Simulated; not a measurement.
# Cu interstitial in SnO2, part 4 of 4

A defect calculation: Cu interstitial in SnO2, supercell of 24 sites, in the charges +1, 0.

DFT PBE, scalar-relativistic, plane waves, PAW. The steps go on from the part before.

### 13 The log goes on: Cu interstitial, charge +1, atoms relaxed at the host's cell, started again with a moment of 2 muB

Output, continued:

```text
Per-site moments (μB) at R_I (Å): [(-1.493385184891662e-8, 0.8519323639381948), (-1.2452471329603675e-8, 0.8470991664263389), (-1.4958608089780515e-8, 0.8519489277677003), (-1.2470726906078312e-8, 0.8471215463003114), (8.799042721606696e-9, 0.8585143117577965), (-6.674680549013277e-9, 0.8340422116110771), (8.799438995467463e-9, 0.858555514579014), (-6.679802967588167e-9, 0.8339168729233086), (-4.421799146960496e-8, 0.8535536355084938), (-5.737644619023615e-8, 0.8340422116110771), (-3.3683882093247866e-8, 0.8470991664263389), (7.789201566015798e-7, 0.7825519857544366), (-9.806816417776458e-8, 0.8635544860221843), (-2.8651606831308463e-8, 0.8653117044292793), (-2.6347193751109295e-8, 0.8415153679235717), (-5.3665408204973406e-8, 0.8437027853854157), (-2.643554810832108e-8, 0.8415067133127258), (-5.369885714385112e-8, 0.84366521282912), (-9.851129120046496e-8, 0.8635197622416035), (-2.8867081376249126e-8, 0.8652768946878081), (-3.3699191898923285e-8, 0.8471215463003114), (7.781584912814482e-7, 0.7827200221479503), (-4.41066850912901e-8, 0.8536484838561766), (-5.748776861959151e-8, 0.8339168729233086), (-8.374762564504603e-7, 0.7825519857544366)]
Free energy (F): -63905.888599 eV
Harris-Foulkes:  -63905.888599 eV  (|F-HF|=1.24e-10)
Internal energy: -63905.888599 eV  (E = F + TS)
E sigma→0 (E₀):  -63905.888599 eV
Fermi energy:    11.091582 eV
--- Per-component energies (eV) ---
  E_band       = -912.476808
  E_kinetic    = 4609.373002
  E_local      = -17231.878933  (includes V_loc(G=0)·N_el)
  E_nonlocal   = 935.484642
  E_hartree    = 8575.162029
  E_xc         = -4296.379744
  E_vxc        = -2354.401569  (∫ρ·V_xc dr)
  E_paw        = -37382.533774  (= ΣΔE_a)
  E_vpaw       = -4021.418256  (= ΣTr[D̂ρ^β])
  E_aug_tail   = 0.039639  (compensation charges beyond the density's cutoff)
  E_ewald      = -19115.155461
  E_smearing   = -0.000000  (= −TS)
  E_closure    = -0.000000  (closes the sum)
  E_deformation_potential = 17.818002  (in the stress; not in F)
  Σ components = -63905.888599   (vs F -63905.888599, Δ=0.00e0)
--- Forces (eV/Å), atoms counted from 1 ---
  atom   1  Sn    -0.00777608     0.00939119    -0.00067678
  atom   2  Sn     0.00493675    -0.00130174    -0.00617277
  atom   3  Sn     0.00822440    -0.00849121    -0.00163268
  atom   4  Sn    -0.00597762     0.00153887    -0.00827515
  atom   5  Sn    -0.00565560     0.00506133     0.00366127
  atom   6  Sn     0.00208422    -0.00318219     0.00621309
  atom   7  Sn     0.00755472    -0.00034426    -0.00243979
  atom   8  Sn     0.00194005     0.00581267     0.00431088
  atom   9  O     -0.00138708    -0.00057241     0.00311276
  atom  10  O      0.00041041     0.00247481     0.00154942
  atom  11  O     -0.00436944     0.00209808     0.00026624
  atom  12  O      0.00096778     0.00131615    -0.00158904
  atom  13  O      0.00484312    -0.00211058     0.00168091
  atom  14  O      0.00627403    -0.00517848     0.00230896
  atom  15  O      0.00224045     0.00375600     0.00004016
  atom  16  O     -0.00511461     0.00185295    -0.00458539
  atom  17  O     -0.00158317    -0.00341304     0.00036781
  atom  18  O      0.00129362    -0.00232379    -0.00364879
  atom  19  O     -0.00402579    -0.00076293     0.00310355
  atom  20  O     -0.00454179     0.00216779    -0.00012499
  atom  21  O      0.00143554    -0.00472012     0.00071184
  atom  22  O      0.00216721    -0.00408736    -0.00182233
  atom  23  O      0.00011445    -0.00139087     0.00285040
  atom  24  O     -0.00214286    -0.00147339     0.00141393
  atom  25  Cu    -0.00191272     0.00388253    -0.00062543
  max |Σ_I F_I| component: 1.91e-6 eV/Å
--- Charged-cell corrections in eV (Makov–Payne, q = +1.000 e, ε = [14.028, 14.028, 10.895]) ---
  F (periodic)     = -63905.888599  (uncorrected; the corrections below are reported, never added to it)
  E_corr1          = +0.237304  (monopole, q²α_M/2ε̄L, of the cell on which ε is isotropic)
  F Makov-Payne    = -63905.651295  (F + E_corr1; no measured alignment; for a localised charge, not one spread in a band: unchecked)
  no potential alignment in this run, which stands beside a crystal: run the host's input off dft write-host-input, and read the two finished runs by dft place-levels (neither reads a slab, a wire or a sheet, whose cell leaves a vacuum)
--- Band table (eV; the first three rows and the last of 28) ---
[... 4 lines left out ...]
--- Relaxed structure (2 steps of the walk, 2 accepted, 0 SCFs on fresh bases) ---
  F+E_penalty+E_count = -63905.88859911 eV   max|allowed force component| = 9.391e-3 eV/Å
  atoms:
    - { symbol: Sn, position: [0.1275300861, 0.6226957513, 0.2499102295] }
    - { symbol: Sn, position: [0.8790595401000001, 0.3744765225, 0.7376326449] }
    - { symbol: Sn, position: [0.6222088663999998, 0.12779799530000002, 0.24990852240000003] }
    - { symbol: Sn, position: [0.3583851458, 0.8637148943, 0.7376132174] }
    - { symbol: Sn, position: [0.7452160628000001, 0.7505623164, 0.49607137120000006] }
    - { symbol: Sn, position: [0.4811668692, 0.518401342, -0.0008907566] }
    - { symbol: Sn, position: [0.2506606543, 0.24604093150000003, 0.4960167375000001] }
    - { symbol: Sn, position: [0.017809693799999998, -0.018710747, -0.0009054028000000001] }
    - { symbol: O, position: [0.44216661730000006, 0.7493354271, 0.5000068504] }
    - { symbol: O, position: [0.18388698180000002, 0.5035375858, -0.0037472924] }
    - { symbol: O, position: [0.9420260998, 0.24599451630000013, 0.48938448] }
    - { symbol: O, position: [0.6913046709, -0.024065459299999925, -0.0072078887] }
    - { symbol: O, position: [0.12819640260000004, 0.3119172475, 0.2439328279] }
    - { symbol: O, position: [0.8808883900999999, 0.06875614670000002, 0.7490016915] }
    - { symbol: O, position: [0.6184982124, 0.8239881265, 0.2502157345] }
    - { symbol: O, position: [0.3622622116, 0.5645443983, 0.7425298672] }
    - { symbol: O, position: [0.13154968810000006, 0.9267904577000001, 0.2501866048] }
    - { symbol: O, position: [0.8799377425999999, 0.6785579092, 0.7425685669] }
    - { symbol: O, position: [0.6154906868999999, 0.43263595069999994, 0.2439693325] }
    - { symbol: O, position: [0.3679035576, 0.18082590170000004, 0.7489633907] }
    - { symbol: O, position: [0.04714078010000011, 0.743959709, 0.48938931960000004] }
    - { symbol: O, position: [0.8012949715000002, 0.5174484904000001, -0.007210625400000001] }
    - { symbol: O, position: [0.5576338752000001, 0.2512779687, 0.500002106] }
    - { symbol: O, position: [0.31219526720000007, 0.9931963886, -0.0037576337] }
    - { symbol: Cu, position: [0.7304230687, 0.23074593240000005, 0.9609739479000001] }
--- Löwdin populations: 25 sites ---
  site symbol       q [e]    m [muB]
     0     Sn     12.2697    -0.0000
     1     Sn     12.2774    -0.0000
     2     Sn     12.2697    -0.0000
     3     Sn     12.2775    -0.0000
     4     Sn     12.2557     0.0000
     5     Sn     12.3094     0.0000
     6     Sn     12.2557     0.0000
     7     Sn     12.3093     0.0000
     8      O      6.7805    -0.0000
     9      O      6.7786    -0.0000
    10      O      6.7784    -0.0000
    11      O      6.7748     0.0000
    12      O      6.7895    -0.0000
    13      O      6.8018    -0.0000
    14      O      6.7765    -0.0000
    15      O      6.7772    -0.0000
    16      O      6.7765    -0.0000
    17      O      6.7772    -0.0000
    18      O      6.7894    -0.0000
    19      O      6.8018    -0.0000
    20      O      6.7784    -0.0000
    21      O      6.7748     0.0000
    22      O      6.7805    -0.0000
    23      O      6.7786    -0.0000
    24     Cu     18.1771    -0.0000
  spilling = 0.004796 (of n_electrons = 226.000000)
```

Wall time 3.5 min (4 threads of Arm Neoverse V2, shared host); peak memory 1.7 GiB.

Step by step:

| step | energy from step 1 (eV/cell) | largest force component (eV/Å) |
| --- | --- | --- |
| 1 | 0.0000 | 0.0094 |
| 2 | 0.0000 | 0.0094 |

Step 1 is the start. Step 2 solves the same geometry again.

The maps below use the cell's axes, with the origin moved to put the defect at the centre.

Density in a lattice plane of the grid's cell (edges 6.83 and 8.08 Å, at 0.488 of the third edge), which holds Sn and O and Cu.

Ten even steps from ' ' (0.01 e/Å³) to '@' (56.84 e/Å³):
```
                                        
                                        
                                        
                                        
                                        
                                        
                                        
                                        
                    ::::                
                  --@@==                
                  ::--                  
                                        
                                        
                                        
                                        
                                        
                                        
                                        
..::          ..              ..        
::..        ..              ..        ..
```
Columns run along the first of these edges and rows up along the second, over one cell in 20 and 20 even steps from the bottom left corner. Atoms in the plane (fractional): Sn at (0.02, 0.03), O at (0.71, 0.03), O at (0.33, 0.04), Cu at (0.50, 0.50).

ELF in the same plane.

Values, 12 rows by 10 columns:
```
0.19 0.12 0.54 0.65 0.20 0.20 0.63 0.69 0.17 0.20
0.52 0.06 0.09 0.19 0.13 0.22 0.15 0.05 0.26 0.63
0.68 0.04 0.07 0.18 0.20 0.13 0.04 0.12 0.79 0.78
0.14 0.04 0.06 0.15 0.13 0.11 0.11 0.15 0.70 0.70
0.02 0.05 0.03 0.05 0.13 0.22 0.22 0.14 0.15 0.08
0.01 0.02 0.05 0.10 0.22 0.89 0.23 0.11 0.05 0.02
0.02 0.41 0.65 0.21 0.20 0.25 0.11 0.29 0.16 0.02
0.38 0.83 0.77 0.43 0.12 0.12 0.27 0.37 0.14 0.02
0.60 0.78 0.78 0.15 0.04 0.11 0.19 0.18 0.08 0.03
0.20 0.24 0.14 0.20 0.51 0.18 0.22 0.21 0.42 0.08
0.08 0.10 0.22 0.79 0.81 0.27 0.28 0.80 0.80 0.21
0.00 0.15 0.70 0.54 0.77 0.11 0.74 0.42 0.80 0.17
```
Columns run along the first of these edges and rows up along the second, over one cell in 10 and 12 even steps from the bottom left corner. Atoms in the plane (fractional): Sn at (0.02, 0.03), O at (0.71, 0.03), O at (0.33, 0.04), Cu at (0.50, 0.50).

Both are smooth fields of the valence electrons: close to the nuclei they are not physical.

Maxima of ELF outside the ion cores: 0.86 beside O, off the lines to its neighbours, 0.6 Å from O; 0.83 in the shell around O, 0.6 Å from O.

Both starts end within 3 meV of each other, with 0.00 and 0.00 μB.

### 14 Putting the energies together

| charge | E(defect cell) - E(host) (eV) | image and alignment correction (eV) | over the neutral state, Fermi level at the valence top (eV) | formation energy (eV) | moment over the host's (μB) | largest move (Å) | neighbours |
| --- | --- | --- | --- | --- | --- | --- | --- |
| +1 | -6634.016 | 0.927 | -2.090 | 0.83 | 0.00 | 0.58 | 2 O at 1.90 Å, 2 O at 2.26 Å |
| 0 | -6622.256 | 0.000 | 0.000 | 2.92 | 0.00 | 0.13 | 4 O at 2.04 Å |

Atoms are taken from and returned to the elements' standard states: Cu -6625.175 eV an atom at this level. Charged cells are corrected for image charges with the static dielectric tensor and aligned with the host's potential at far atoms (dft place-levels); the valence top of the host lies at 8.742 eV on the runs' scale, and no band-filling term is added.

| Fermi level (eV) | charge +1 | charge 0 |
| --- | --- | --- |
| 0.00 | 0.83 | 2.92 |
| 0.17 | 1.00 | 2.92 |
| 0.34 | 1.17 | 2.92 |
| 0.51 | 1.34 | 2.92 |
| 0.68 | 1.51 | 2.92 |

### 15 Summary of results

What follows sums up all 4 parts.

| quantity | value |
| --- | --- |
| formation energy, neutral | 2.92 eV |
| moment, neutral | 0.00 μB |
| nearest atoms after relaxation, one image of each, neutral | 4 O at 2.04 Å |
| level (+1/0) above the valence top | 2.09 eV (outside the gap) |
| step 8, run with basis.precision f64, eigensolver.kind davidson, chi_scale 0.3 (against step 6) | 0.0 meV/atom |

What this shows: Forming the neutral defect takes 2.92 eV with the elements as reservoirs. The neutral defect adds no moment in this cell, where a carrier can spread over band states. Among the charges computed the stable one is +1 at the valence top and stays so across the gap of 0.68 eV. In charge 0 the extra carrier would gain by moving to a band edge of the host at this level and cell size; a small cell and a semilocal functional both favour that, so a real bound level isn't ruled out. Levels are placed in the host's Kohn-Sham gap, which is usually too small at this level and squeezes them. With 24 host sites the defect feels its images, so energies are good to tenths of an eV at best. Other minima may exist. Where the defect's electrons or holes spill into a band, band filling in so small a cell adds more. Some runs ended without the moments they were started with.

Spin-orbit coupling is left out, though the cell holds Sn; it can move the gap. A log calls its force constants unconverged on the k mesh, so modes and the static dielectric constant formed from them are rough.
